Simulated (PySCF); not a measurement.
**C₇H₁₄: NMR shifts**

Wanted: the NMR shifts of C₇H₁₄ (`CCCCC1CC1`), by calculation.

Computed with PySCF 2.14.0, with density-fitted response routines of our own, on a single molecule in the gas phase. Atoms count from 0, in the outputs and in this text.

### Step 1. The molecule as given

21 atoms, charge 0, multiplicity 1; geometry from: GFN2-xTB.

Bonds of the start (Å): C0–C1 1.52, C1–C2 1.53, C2–C3 1.53, C3–C4 1.51, C4–C5 1.50, C5–C6 1.50, C6–C4 1.50, C0–H7 1.09, C0–H8 1.09, C0–H9 1.09, C1–H10 1.09, C1–H11 1.09, C2–H12 1.09, C2–H13 1.09, C3–H14 1.09, C3–H15 1.09, C4–H16 1.08, C5–H17 1.08, C5–H18 1.08, C6–H19 1.08, C6–H20 1.08.

### Step 2. Shielding tensors: PBE0/pcSseg-1

The job: settings as JSON, then the geometry in Å.

```
{"job": {"kind": "nmr", "xc": "PBE0", "basis": "pcSseg-1"}, "charge": 0, "multiplicity": 1}
C     -3.237681     0.021546    -0.491206
C     -2.019740    -0.562748     0.214025
C     -0.768668     0.280773    -0.018035
C      0.457225    -0.299439     0.687875
C      1.692891     0.527210     0.422078
C      2.475578     0.311463    -0.837405
C      3.051531    -0.102247     0.483317
H     -3.064391     0.080717    -1.563490
H     -3.447794     1.023737    -0.124137
H     -4.115006    -0.597791    -0.319357
H     -1.843274    -1.577405    -0.150821
H     -2.216967    -0.628366     1.286743
H     -0.944928     1.296851     0.343386
H     -0.565439     0.342515    -1.089664
H      0.269300    -0.340251     1.764744
H      0.623457    -1.321363     0.339701
H      1.612785     1.549015     0.774821
H      2.900654     1.166700    -1.340301
H      2.147851    -0.466230    -1.510511
H      3.112716    -1.158035     0.700875
H      3.870981     0.470289     0.890998
```

Level: GIAO PBE0/pcSseg-1 NMR shielding, non-relativistic, gas phase.

What will the session give for the following? ¹³C shifts against TMS (PBE0/pcSseg-1, means over atoms taken as alike); ¹H shifts against TMS (PBE0/pcSseg-1, means over atoms taken as alike). Wanted: ¹³C shifts against TMS; ¹H shifts against TMS.

As calculated:

| quantity | value |
| --- | --- |
| ¹³C shifts against TMS (PBE0/pcSseg-1, means over atoms taken as alike) | 40.8, 37.8, 28.7, 17.4, 14.8, 6.4 ppm |
| ¹H shifts against TMS (PBE0/pcSseg-1, means over atoms taken as alike) | 1.36, 1.26, 1.14, 1.06, 0.64, 0.44, -0.01 ppm |
| measured, and computed on the same scale | C4 δ 10.9, 14.8; C5 δ 4.4, 6.4 ppm |

What this shows: At PBE0/pcSseg-1: The widest tensor belongs to C4: span 75 ppm, with a paramagnetic part of -73 ppm. 2 measured ¹³C shifts can be compared: mean absolute error 3.0 ppm, mean signed error +3.0 ppm. Vibration, temperature and solvent are missing from the calculation, and it holds one conformer, so part of the miss against the measured shifts is not the functional's.

**Sources of the measured values.**

Pretsch, Buehlmann, Badertscher, Structure Determination of Organic Compounds, 4th ed. (2009) reports, for a solution: ¹³C shift of C4 against TMS 10.9 ppm; ¹³C shift of C5, C6 against TMS 4.4 ppm.

Run time: the PBE0/pcSseg-1 NMR shielding run behind this (21 atoms in its input) needed 22 s of wall time on one thread (processor not recorded).
